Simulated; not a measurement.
**MgH2: single points about a listed cell**

Aim: see how energy, forces, stress and gap of MgH2 answer to swapped elements, distortions that keep the symmetry, other functionals. Nothing is relaxed unless a step says so.

Method: DFT PBEsol, scalar-relativistic, plane waves, PAW.

## Step 1: The starting structure

Symmetry: Fm-3m, No. 225, cubic system. The conventional cell has a = 4.762 Å, b = 4.762 Å, c = 4.762 Å, α = 90.00°, β = 90.00°, γ = 90.00°. Around Mg (site symmetry m-3m) lie 8 H at 2.06 Å. H (site symmetry -43m) has 4 Mg at 2.06 Å as nearest neighbours.

Structure file:

```cif
data_structure
_symmetry_space_group_name_H-M 'Fm-3m'
_symmetry_Int_Tables_number 225
_cell_length_a 4.7621
_cell_length_b 4.7621
_cell_length_c 4.7621
_cell_angle_alpha 90.000
_cell_angle_beta 90.000
_cell_angle_gamma 90.000
_cell_volume 108.00
loop_
_atom_site_label
_atom_site_type_symbol
_atom_site_symmetry_multiplicity
_atom_site_Wyckoff_symbol
_atom_site_fract_x
_atom_site_fract_y
_atom_site_fract_z
_atom_site_occupancy
Mg1 Mg 4 a 0.00000 0.00000 0.00000 1
H1 H 8 c 0.25000 0.25000 0.75000 1
```

The structure comes from the Materials Project (structure only).

## Step 2: One element swapped, cell strained: Mg → Cd, first probe

What differs from the listed cell: Cd takes all sites of Mg, and lengths are scaled by 1.009 as a first guess of the size; strain xx, yy, zz, yz, xz, xy = -2.5, -2.5, -2.5, +0.0, +0.0, +0.0 %.

Contents of input.yaml:

```yaml
crystal:
  lattice:
    - [0.0, 2.340996551, 2.340996551]
    - [2.340996551, 0.0, 2.340996551]
    - [2.340996551, 2.340996551, 0.0]
  atoms:
    - { symbol: Cd, position: [0.0, 0.0, 0.0] }
    - { symbol: H, position: [0.75, 0.75, 0.75] }
    - { symbol: H, position: [0.25, 0.25, 0.25] }
basis:
  ecutwfc: 420
kpoints:
  mp_grid: { grid: [6, 6, 6] }
hamiltonian:
  xc: pbesol
scf:
  occupations: { method: gaussian, width: 0.1 }
output:
  forces: true
  stress: true
  eigenvalues: true
```

On the command line:

```sh
$ dft run input.yaml --threads 1 --pin off --max-ram 1331MiB --backend cpu --events-out ev --progress --plain --runs-dir out
```

What it wrote:

```text
Warning: RAYON_NUM_THREADS=1 ignored (pool sized by the plan → 1); use --threads N
Engine: dft, x86_64-unknown-linux-gnu
Pseudopotentials: kind: paw
Pseudopotential: Cd, paw, valence charge 20, recommended cutoff 420 eV (normal), Cd.paw
Pseudopotential: H, paw, valence charge 1, recommended cutoff 420 eV (normal), H.paw
Functional definition: PBEsol
  exchange = pbesol_x
  correlation = pbesol_c
Crystal: 3 atoms, lattice volume = 25.659 Å³
Basis set: ecut = 420 eV, 531 PW (Γ), exchange–correlation on 48×48×48 points (8 copies of the dense FFT grid, shifted against one another)
Bands: 15, of which v1, the nominal top of the filled ones, is band 11 counted from 1 (10 counted from 0)
Symmetry: 48 space group operations
Space group: Fm-3m (ITA 225), of the structure as read, at distance tolerance 2.9e-5 Å
k-points: 16 of 216
Non-local potential: Cd, projectors of the file, l = 0: 3, l = 1: 2, l = 2: 2, l = 3: 1
Non-local potential: H, projectors of the file, l = 0: 2, l = 1: 1
PAW form: soft (Blöchl's): semilocal exchange-correlation on the pseudo side does not see the compensation charge
PAW frozen core: Cd, regenerated for the run's functional, and the local potential with it (the file was generated under x = pbe(κ = 0.804, μ = 0.2195149727645171), c = pbe(β = 0.06672455060314922))
PAW one-centre angular grid: Cd, 590 points (default); XC on 64 Gauss nodes
PAW one-centre angular grid: H, 110 points (default); XC on 64 Gauss nodes
Initial density: superposition of atomic densities (neutral atoms: chi_scale 0, normalization atom), corrected by the library's trained network
Initial wavefunctions: pseudopotential atomic-orbital guess
Functional: x = pbesol(κ = 0.804, μ = 0.12345679012345678), c = pbesol(β = 0.046)
SCF iter   1: F=—  HF=-8213.483742 eV  |F-HF|=—  |Δ(HF+E_count)|=         —  Δρ=8.50e-3  dr2=1.40e-2  ethr=1.77e-3  ⟨swp⟩=4.9  Hψ=1115  notcnv=0
preconditioner: auto → none  [insulator: Δε(μ)=0.212 eV  Ē_g=14.696 eV  σ=0.100 eV  W_gap=0.86  n_scr=8 (ndim 8)  ℏωp=27.4 eV  f_vac=0.023  D(μ)=0.26/eV (n_scr^D=0)  ε∞_Penn≈4.5]
SCF iter   2: F=—  HF=-8213.479777 eV  |F-HF|=—  |Δ(HF+E_count)|=   3.97e-3  Δρ=2.98e-3  dr2=1.23e-3  ethr=6.35e-5  ⟨swp⟩=2.1  Hψ=494  notcnv=0
SCF iter   3: F=—  HF=-8213.479397 eV  |F-HF|=—  |Δ(HF+E_count)|=   3.80e-4  Δρ=1.01e-3  dr2=1.17e-4  ethr=5.59e-6  ⟨swp⟩=2.6  Hψ=397  notcnv=0
SCF iter   4: F=—  HF=-8213.479378 eV  |F-HF|=—  |Δ(HF+E_count)|=   1.91e-5  Δρ=1.96e-4  dr2=3.24e-6  ethr=5.32e-7  ⟨swp⟩=2.0  Hψ=281  notcnv=0
SCF iter   5: F=—  HF=-8213.479401 eV  |F-HF|=—  |Δ(HF+E_count)|=   2.34e-5  Δρ=1.31e-5  dr2=1.44e-8  ethr=1.47e-8  ⟨swp⟩=2.3  Hψ=329  notcnv=0
SCF iter   6: F=-8213.479401 eV  HF=-8213.479401 eV  |F-HF|=3.02e-10  |Δ(HF+E_count)|=   3.53e-8  Δρ=1.61e-6  dr2=3.15e-10  ethr=6.56e-11  ⟨swp⟩=1.9  Hψ=742  notcnv=0
SCF 1 converged in 6 iterations: F = -8213.479401 eV  dr2 = 3.15e-10
SCF converged after 6 iterations
Free energy (F): -8213.479401 eV
Harris-Foulkes:  -8213.479401 eV  (|F-HF|=3.02e-10)
Internal energy: -8213.478091 eV  (E = F + TS)
E sigma→0 (E₀):  -8213.478746 eV
Entropy (-TS):   -0.001310 eV (-0.437 meV/atom)
Fermi energy:    13.552994 eV
--- Per-component energies (eV) ---
  E_band       = -409.576699
  E_kinetic    = 535.340426
  E_local      = -3088.461173  (includes V_loc(G=0)·N_el)
  E_nonlocal   = 39.781702
  E_hartree    = 1445.177664
  E_xc         = -194.754036
  E_vxc        = -246.292293  (∫ρ·V_xc dr)
  E_paw        = -4014.611492  (= ΣΔE_a)
  E_vpaw       = -540.297727  (= ΣTr[D̂ρ^β])
  E_aug_tail   = -0.002274  (compensation charges beyond the density's cutoff)
  E_ewald      = -2936.290868
  E_core_change = 0.341960  (= ΣΔE_core)
  E_smearing   = -0.001310  (= −TS)
  E_closure    = -0.000000  (closes the sum)
  Σ components = -8213.479401   (vs F -8213.479401, Δ=0.00e0)
--- Forces (eV/Å), atoms counted from 1 ---
  atom   1  Cd    -0.00000000    -0.00000000     0.00000000
  atom   2  H      0.00000000    -0.00000000    -0.00000000
  atom   3  H      0.00000000    -0.00000000    -0.00000000
  max |Σ_I F_I| component: 6.51e-19 eV/Å
--- Stress (GPa, compression-positive) ---
       20.465198       0.000000      -0.000000
       -0.000000      20.465198      -0.000000
        0.000000       0.000000      20.465198
  P = ⅓ Tr σ = 20.4652 GPa (204.652 kbar)
--- Band table (eV; the first three rows and the last of 16) ---
  k-point 0: bands = ["-89.6530", "-50.7509", "-50.7509", "-50.7509", "1.5043", "3.8951", "3.8951", "3.8951", "4.3694", "4.3694", "13.4670", "25.2497", "25.2497", "25.2497", "25.6950"]
  k-point 1: bands = ["-89.6527", "-50.7554", "-50.7516", "-50.7516", "2.0440", "3.7403", "3.9738", "3.9738", "4.3648", "4.3648", "13.4336", "21.0482", "23.5996", "24.0027", "24.0027"]
  k-point 2: bands = ["-89.6522", "-50.7646", "-50.7531", "-50.7531", "2.6077", "3.9957", "3.9957", "4.5073", "4.5073", "4.6072", "11.4874", "19.0560", "21.4105", "22.6951", "22.6951"]
  k-point 15: bands = ["-89.6515", "-50.7661", "-50.7608", "-50.7581", "2.9252", "3.7494", "3.7758", "4.4932", "4.6772", "8.3375", "11.3669", "12.8055", "15.6518", "20.9796", "25.6738"]
```

Wall time 2.6 s (1 thread of an x86-64 CPU, shared host); peak memory 0.28 GiB.

## Step 3: Substitution of an element, cell strained: Mg → Cd

Changes to input.yaml since step 2:

```diff
@@ -12,3 +12,3 @@
 kpoints:
-  mp_grid: { grid: [6, 6, 6] }
+  mp_grid: { grid: [16, 16, 16] }
 hamiltonian:
```

On the command line:

```sh
$ dft run input.yaml --threads 1 --pin off --max-ram 1331MiB --backend cpu --events-out ev --progress --plain --runs-dir out
```

What it wrote:

```text
Warning: RAYON_NUM_THREADS=1 ignored (pool sized by the plan → 1); use --threads N
[... 7 set-up lines as earlier in the session ...]
Crystal: 3 atoms, lattice volume = 25.659 Å³
Basis set: ecut = 420 eV, 531 PW (Γ), exchange–correlation on 48×48×48 points (8 copies of the dense FFT grid, shifted against one another)
Bands: 15, of which v1, the nominal top of the filled ones, is band 11 counted from 1 (10 counted from 0)
[... 2 set-up lines as earlier in the session ...]
k-points: 145 of 4096
[... 9 set-up lines as earlier in the session ...]
SCF iter   1: F=—  HF=-8213.448187 eV  |F-HF|=—  |Δ(HF+E_count)|=         —  Δρ=1.15e-2  dr2=2.22e-2  ethr=1.77e-3  ⟨swp⟩=5.0  Hψ=10065  notcnv=0
preconditioner: auto → LDOS  [metal: Δε(μ)=0.042 eV  Ē_g=14.697 eV  σ=0.100 eV  W_gap=0.23  n_scr=8 (ndim 8)  ℏωp=27.4 eV  f_vac=0.023  D(μ)=0.91/eV (n_scr^D=8)  β→1.0]
SCF iter   2: F=—  HF=-8213.447116 eV  |F-HF|=—  |Δ(HF+E_count)|=   1.07e-3  Δρ=9.50e-3  dr2=1.59e-2  ethr=1.01e-4  ⟨swp⟩=2.2  Hψ=5318  notcnv=0  defer=2
SCF iter   3: F=—  HF=-8213.441886 eV  |F-HF|=—  |Δ(HF+E_count)|=   5.23e-3  Δρ=2.67e-3  dr2=1.14e-3  ethr=7.24e-5  ⟨swp⟩=2.6  Hψ=3845  notcnv=0  defer=2
SCF iter   4: F=—  HF=-8213.441615 eV  |F-HF|=—  |Δ(HF+E_count)|=   2.71e-4  Δρ=4.85e-4  dr2=3.74e-5  ethr=5.18e-6  ⟨swp⟩=2.1  Hψ=3295  notcnv=0  defer=2
SCF iter   5: F=—  HF=-8213.441601 eV  |F-HF|=—  |Δ(HF+E_count)|=   1.45e-5  Δρ=4.77e-5  dr2=4.17e-7  ethr=1.70e-7  ⟨swp⟩=2.5  Hψ=3111  notcnv=0  defer=2
SCF iter   6: F=-8213.441601 eV  HF=-8213.441601 eV  |F-HF|=1.51e-9  |Δ(HF+E_count)|=   2.25e-9  Δρ=4.64e-6  dr2=3.37e-9  ethr=4.55e-10  ⟨swp⟩=5.3  Hψ=9154  notcnv=0
SCF 1 converged in 6 iterations: F = -8213.441601 eV  dr2 = 3.37e-9
SCF converged after 6 iterations
Free energy (F): -8213.441601 eV
Harris-Foulkes:  -8213.441601 eV  (|F-HF|=1.51e-9)
Internal energy: -8213.436510 eV  (E = F + TS)
E sigma→0 (E₀):  -8213.439055 eV
Entropy (-TS):   -0.005091 eV (-1.697 meV/atom)
Fermi energy:    13.381684 eV
--- Per-component energies (eV) ---
  E_band       = -409.184161
  E_kinetic    = 535.205302
  E_local      = -3088.532713  (includes V_loc(G=0)·N_el)
  E_nonlocal   = 39.610441
  E_hartree    = 1445.485227
  E_xc         = -194.755147
  E_vxc        = -246.297203  (∫ρ·V_xc dr)
  E_paw        = -4014.498477  (= ΣΔE_a)
  E_vpaw       = -540.134564  (= ΣTr[D̂ρ^β])
  E_aug_tail   = -0.002234  (compensation charges beyond the density's cutoff)
  E_ewald      = -2936.290868
  E_core_change = 0.341960  (= ΣΔE_core)
  E_smearing   = -0.005091  (= −TS)
  E_closure    = -0.000000  (closes the sum)
  Σ components = -8213.441601   (vs F -8213.441601, Δ=0.00e0)
--- Forces (eV/Å), atoms counted from 1 ---
  atom   1  Cd     0.00000000     0.00000000    -0.00000000
  atom   2  H      0.00000000    -0.00000000     0.00000000
  atom   3  H      0.00000000     0.00000000    -0.00000000
  max |Σ_I F_I| component: 7.23e-19 eV/Å
--- Stress (GPa, compression-positive) ---
       21.089226      -0.000000      -0.000000
        0.000000      21.089226      -0.000000
       -0.000000       0.000000      21.089226
  P = ⅓ Tr σ = 21.0892 GPa (210.892 kbar)
--- Band table (eV; the first three rows and the last of 145) ---
  k-point 0: bands = ["-89.6225", "-50.7203", "-50.7203", "-50.7203", "1.4774", "3.9174", "3.9174", "3.9174", "4.3993", "4.3993", "13.3948", "25.2524", "25.2524", "25.2524", "25.6446"]
  k-point 1: bands = ["-89.6225", "-50.7210", "-50.7204", "-50.7204", "1.5590", "3.8848", "3.9316", "3.9316", "4.3961", "4.3961", "13.4166", "23.9195", "24.9491", "24.9491", "25.2279"]
  k-point 2: bands = ["-89.6223", "-50.7230", "-50.7207", "-50.7207", "1.7941", "3.8062", "3.9682", "3.9682", "4.3914", "4.3914", "13.4333", "22.1182", "24.2463", "24.3855", "24.3855"]
  k-point 144: bands = ["-89.6210", "-50.7329", "-50.7329", "-50.7276", "3.2917", "3.2917", "3.8630", "4.4477", "4.7026", "9.7256", "9.7256", "12.9371", "15.1936", "23.6806", "23.6806"]
```

Wall time 8.6 s (1 thread of an x86-64 CPU, shared host); peak memory 0.35 GiB.

## Step 4: The same system, input altered

Changes to input.yaml since step 3:

```diff
@@ -17,5 +17,9 @@
   occupations: { method: gaussian, width: 0.1 }
+  max_iter: 80
 output:
   forces: true
+  eigenvalues: true
   stress: true
-  eigenvalues: true
+magnetization:
+  spin_polarized: true
+  initial_magnetization: 7
```

On the command line:

```sh
$ dft run input.yaml --threads 1 --pin off --max-ram 1331MiB --backend cpu --events-out ev --progress --plain --runs-dir out
```

What it wrote:

```text
Warning: RAYON_NUM_THREADS=1 ignored (pool sized by the plan → 1); use --threads N
[... 7 set-up lines as earlier in the session ...]
Crystal: 3 atoms, lattice volume = 25.659 Å³
Basis set: ecut = 420 eV, 531 PW (Γ), exchange–correlation on 48×48×48 points (8 copies of the dense FFT grid, shifted against one another)
Bands: 19, of which v1, the nominal top of the filled ones, is band 11 counted from 1 (10 counted from 0)
[... 2 set-up lines as earlier in the session ...]
Magnetic group: BNS 225.116 (UNI 1618), of the structure as read, at distance tolerance 2.9e-5 Å
k-points: 145 of 4096
[... 6 set-up lines as earlier in the session ...]
Initial density: superposition of atomic densities (chi_scale 0.1, normalization cell)
Starting moments: Σ|m| = 7 μB on 3 of 3 sites
[... 2 set-up lines as earlier in the session ...]
SCF iter   1: F=—  HF=-8177.323730 eV  |F-HF|=—  |Δ(HF+E_count)|=         —  Δρ=1.49e-1 (↑1.41e-1 ↓1.49e-1)  dr2=2.20e1  dr2_m=7.32e-1  M=7.000 μB ∫|m|=7.000 μB  β_m=1.00  ethr=3.10e-3  ⟨swp⟩=4.9  Hψ=23326  notcnv=0
preconditioner: auto → none  [metal: Δε(μ)=0.003 eV  Ē_g=15.807 eV  σ=0.100 eV  W_gap=0.02  n_scr=8 (ndim 8)  ℏωp=27.4 eV  f_vac=0.000  D(μ)=2.91/eV (n_scr^D=50)  sad-step TF]
SCF iter   2: F=—  HF=-8210.282287 eV  |F-HF|=—  |Δ(HF+E_count)|=         —  Δρ=2.09e-1 (↑1.48e-1 ↓2.09e-1)  dr2=1.29e0  dr2_m=7.27e0  M=0.732 μB ∫|m|=0.732 μB  β_m=0.30  ethr=3.10e-3  ⟨swp⟩=3.1  Hψ=13916  notcnv=0  defer=518
Mixer restart at iter 2: flushing history
SCF iter   3: F=—  HF=-8211.632810 eV  |F-HF|=—  |Δ(HF+E_count)|=    1.35e0  Δρ=1.37e-1 (↑1.16e-1 ↓1.37e-1)  dr2=2.73e-1  dr2_m=3.71e0  M=0.577 μB ∫|m|=0.577 μB  β_m=0.30  ethr=3.10e-3  ⟨swp⟩=2.4  Hψ=9521  notcnv=0  defer=519
SCF iter   4: F=—  HF=-8212.472688 eV  |F-HF|=—  |Δ(HF+E_count)|=   8.40e-1  Δρ=9.05e-2 (↑8.79e-2 ↓9.05e-2)  dr2=4.24e-2  dr2_m=1.86e0  M=0.498 μB ∫|m|=0.498 μB  β_m=0.30  ethr=1.24e-3  ⟨swp⟩=2.8  Hψ=10298  notcnv=0  defer=728
SCF iter   5: F=—  HF=-8212.920105 eV  |F-HF|=—  |Δ(HF+E_count)|=   4.47e-1  Δρ=6.35e-2 (↑6.31e-2 ↓6.35e-2)  dr2=6.19e-4  dr2_m=9.42e-1  M=0.428 μB ∫|m|=0.428 μB  β_m=0.30  ethr=1.93e-4  ⟨swp⟩=1.9  Hψ=6778  notcnv=0  defer=774
SCF iter   6: F=—  HF=-8213.151144 eV  |F-HF|=—  |Δ(HF+E_count)|=   2.31e-1  Δρ=4.56e-2 (↑4.55e-2 ↓4.56e-2)  dr2=2.21e-4  dr2_m=4.88e-1  M=0.353 μB ∫|m|=0.353 μB  β_m=0.30  ethr=2.81e-6  ⟨swp⟩=2.0  Hψ=7569  notcnv=0  defer=765
Mixer restart at iter 6: flushing history
spin-set hold released at iteration 6 (site moments contracting): the magnetisation degrees of freedom join the quasi-Newton model from the next iteration; the mixer history was flushed
SCF iter   7: F=—  HF=-8213.276989 eV  |F-HF|=—  |Δ(HF+E_count)|=   1.26e-1  Δρ=3.29e-2 (↑3.27e-2 ↓3.29e-2)  dr2=3.37e-4  dr2_m=2.53e-1  M=0.298 μB ∫|m|=0.298 μB  β_m=0.65  ethr=1.01e-6  ⟨swp⟩=2.0  Hψ=6722  notcnv=0  defer=765
SCF iter   8: F=—  HF=-8213.436094 eV  |F-HF|=—  |Δ(HF+E_count)|=   1.59e-1  Δρ=3.97e-3 (↑3.97e-3 ↓2.44e-3)  dr2=7.25e-4  dr2_m=2.33e-3  M=0.108 μB ∫|m|=0.113 μB  β_m=0.82  ethr=1.01e-6  ⟨swp⟩=2.4  Hψ=8877  notcnv=0  defer=766
SCF iter   9: F=—  HF=-8213.439215 eV  |F-HF|=—  |Δ(HF+E_count)|=   3.12e-3  Δρ=1.98e-3 (↑1.69e-3 ↓1.98e-3)  dr2=8.66e-5  dr2_m=7.75e-4  M=0.077 μB ∫|m|=0.085 μB  β_m=0.91  ethr=1.01e-6  ⟨swp⟩=2.1  Hψ=7600  notcnv=0  defer=758
SCF iter  10: F=—  HF=-8213.441173 eV  |F-HF|=—  |Δ(HF+E_count)|=   1.96e-3  Δρ=1.34e-3 (↑1.34e-3 ↓1.01e-3)  dr2=5.64e-4  dr2_m=1.78e-4  M=0.041 μB ∫|m|=0.049 μB  β_m=0.80  ethr=3.94e-7  ⟨swp⟩=2.0  Hψ=8186  notcnv=0  defer=757
SCF iter  11: F=—  HF=-8213.441366 eV  |F-HF|=—  |Δ(HF+E_count)|=   1.93e-4  Δρ=6.35e-4 (↑6.35e-4 ↓5.51e-4)  dr2=6.84e-5  dr2_m=6.13e-5  M=0.026 μB ∫|m|=0.032 μB  β_m=0.77  ethr=3.94e-7  ⟨swp⟩=2.0  Hψ=8370  notcnv=0  defer=769
SCF iter  12: F=—  HF=-8213.441547 eV  |F-HF|=—  |Δ(HF+E_count)|=   1.81e-4  Δρ=2.72e-4 (↑1.96e-4 ↓2.72e-4)  dr2=1.32e-6  dr2_m=1.28e-5  M=0.011 μB ∫|m|=0.015 μB  β_m=0.89  ethr=3.11e-7  ⟨swp⟩=2.3  Hψ=7204  notcnv=0  defer=769
SCF iter  13: F=—  HF=-8213.441600 eV  |F-HF|=—  |Δ(HF+E_count)|=   5.33e-5  Δρ=3.39e-5 (↑3.39e-5 ↓1.96e-5)  dr2=8.02e-8  dr2_m=1.60e-7  M=-0.002 μB ∫|m|=0.002 μB  β_m=0.94  ethr=6.01e-9  ⟨swp⟩=3.1  Hψ=9258  notcnv=0  defer=768
SCF iter  14: F=—  HF=-8213.441601 eV  |F-HF|=—  |Δ(HF+E_count)|=   5.57e-7  Δρ=1.09e-5 (↑6.00e-6 ↓1.09e-5)  dr2=6.39e-9  dr2_m=1.62e-8  M=-0.000 μB ∫|m|=0.001 μB  β_m=0.97  ethr=3.64e-10  ⟨swp⟩=8.7  Hψ=24210  notcnv=0
SCF iter  15: F=—  HF=-8213.441601 eV  |F-HF|=—  |Δ(HF+E_count)|=   6.67e-8  Δρ=2.01e-6 (↑6.57e-7 ↓2.01e-6)  dr2=5.52e-10  dr2_m=3.63e-10  M=-0.000 μB ∫|m|=0.000 μB  β_m=0.99  ethr=2.91e-11  ⟨swp⟩=3.9  Hψ=13088  notcnv=0
SCF iter  16: F=-8213.441601 eV  HF=-8213.441601 eV  |F-HF|=3.64e-12  |Δ(HF+E_count)|=   1.45e-9  Δρ=3.85e-8 (↑3.47e-8 ↓3.85e-8)  dr2=9.48e-14  dr2_m=2.82e-13  M=-0.000 μB ∫|m|=0.000 μB  ethr=2.51e-12  ⟨swp⟩=3.2  Hψ=11027  notcnv=0
SCF 1 converged in 16 iterations: F = -8213.441601 eV  dr2 = 9.48e-14
WARN: the starting moments were not kept: the SCF closed with an absolute magnetisation of 2.4e-6 μB, where they sum to 7 μB in size (3 sites). That is at most 0.1 of that sum. Measured as dr2_m measures the in/out step, that magnetisation stands 2.9e-12 eV from none, at or under the dr2_threshold of 1.0e-7 eV: it is no larger than a step whose dr2_m would equal this threshold. The system may hold no moment; this SCF shows only that its start led to no more than that. To try another start: raise the starting moments (crystal.atoms[].spin, magnetization.per_species, magnetization.initial_magnetization, or on a non-collinear deck that types none of these the spinor_matrix: blocks that start its atoms; where the total moment is fixed, keep their sum and leave initial_magnetization as it is; typed ones take the place of any that the run laid by itself, positive ones on a crystal's lanthanoids without a Hubbard term where scf.initial_density.shell_occupations: [] is typed) or, if the notice of its spin-set hold's release reads "site moments contracting" or "site moments show no strong build", lengthen the hold (scf.mixing.spin_hold: { on: { confirm: 4 } }). Each may lead to a state that holds a moment. A second SCF, from the converged charge density, with the starting moments and any scf.initial_density.shell_occupations laid on it anew, would have followed, and was not run: the deck does not ask for one (magnetization.retry_lost_moments is false, the default). To let it run, set magnetization.retry_lost_moments: true and run the deck again, where that key's refused combinations let it; where memory then withholds it, that run's warning says so.
SCF converged after 16 iterations
Magnetization: -0.0000 μB (11.0000 up, 11.0000 down)
Absolute magnetization: 0.0000 μB (∫|ρ↑−ρ↓|, with the PAW one-centre terms)
Spin contamination: 0.0000 ħ² per cell (⟨S²⟩ above its minimum at these occupations)
Per-site moments (μB) at R_I (Å): [(-2.283980405463962e-7, 0.8362870243768232), (-9.616268358029443e-7, 0.8362870243768232), (-9.61626835807859e-7, 0.8362870243768232)]
Free energy (F): -8213.441601 eV
Harris-Foulkes:  -8213.441601 eV  (|F-HF|=3.64e-12)
Internal energy: -8213.436510 eV  (E = F + TS)
E sigma→0 (E₀):  -8213.439055 eV
Entropy (-TS):   -0.005091 eV (-1.697 meV/atom)
Fermi energy:    13.381702 eV
--- Per-component energies (eV) ---
  E_band       = -409.182599
  E_kinetic    = 535.205321
  E_local      = -3088.530223  (includes V_loc(G=0)·N_el)
  E_nonlocal   = 39.609797
  E_hartree    = 1445.482982
  E_xc         = -194.755251
  E_vxc        = -246.297340  (∫ρ·V_xc dr)
  E_paw        = -4014.497994  (= ΣΔE_a)
  E_vpaw       = -540.133906  (= ΣTr[D̂ρ^β])
  E_aug_tail   = -0.002234  (compensation charges beyond the density's cutoff)
  E_ewald      = -2936.290868
  E_core_change = 0.341960  (= ΣΔE_core)
  E_smearing   = -0.005091  (= −TS)
  E_closure    = 0.000000  (closes the sum)
  Σ components = -8213.441601   (vs F -8213.441601, Δ=0.00e0)
--- Forces (eV/Å), atoms counted from 1 ---
  atom   1  Cd    -0.00000000     0.00000000    -0.00000000
  atom   2  H     -0.00000000     0.00000000     0.00000000
  atom   3  H     -0.00000000     0.00000000    -0.00000000
  max |Σ_I F_I| component: 6.51e-19 eV/Å
--- Stress (GPa, compression-positive) ---
       21.089030      -0.000000       0.000000
        0.000000      21.089030       0.000000
        0.000000      -0.000000      21.089030
  P = ⅓ Tr σ = 21.0890 GPa (210.890 kbar)
--- Band table (eV; the first three rows and the last of 290) ---
  k-point 0 ↑: bands = ["-89.6224", "-50.7202", "-50.7202", "-50.7202", "1.4774", "3.9175", "3.9175", "3.9175", "4.3993", "4.3993", "13.3948", "25.2524", "25.2524", "25.2524", "25.6446", "27.0123", "27.0123", "27.0123", "30.1822"]
  k-point 1 ↑: bands = ["-89.6223", "-50.7209", "-50.7203", "-50.7203", "1.5590", "3.8849", "3.9316", "3.9316", "4.3961", "4.3961", "13.4166", "23.9195", "24.9491", "24.9491", "25.2279", "27.4153", "27.4153", "28.1225", "29.8405"]
  k-point 2 ↑: bands = ["-89.6222", "-50.7229", "-50.7206", "-50.7206", "1.7941", "3.8063", "3.9683", "3.9683", "4.3914", "4.3914", "13.4333", "22.1182", "24.2464", "24.3855", "24.3855", "28.2379", "28.2379", "29.1238", "29.1238"]
  k-point 144 ↓: bands = ["-89.6209", "-50.7328", "-50.7328", "-50.7275", "3.2918", "3.2918", "3.8631", "4.4478", "4.7027", "9.7256", "9.7256", "12.9372", "15.1937", "23.6806", "23.6806", "27.8282", "30.2106", "34.8176", "34.8176"]
```

It took 31 s on 1 thread of an x86-64 CPU, shared host; peak memory 0.38 GiB.

[end of part 1 of 2]
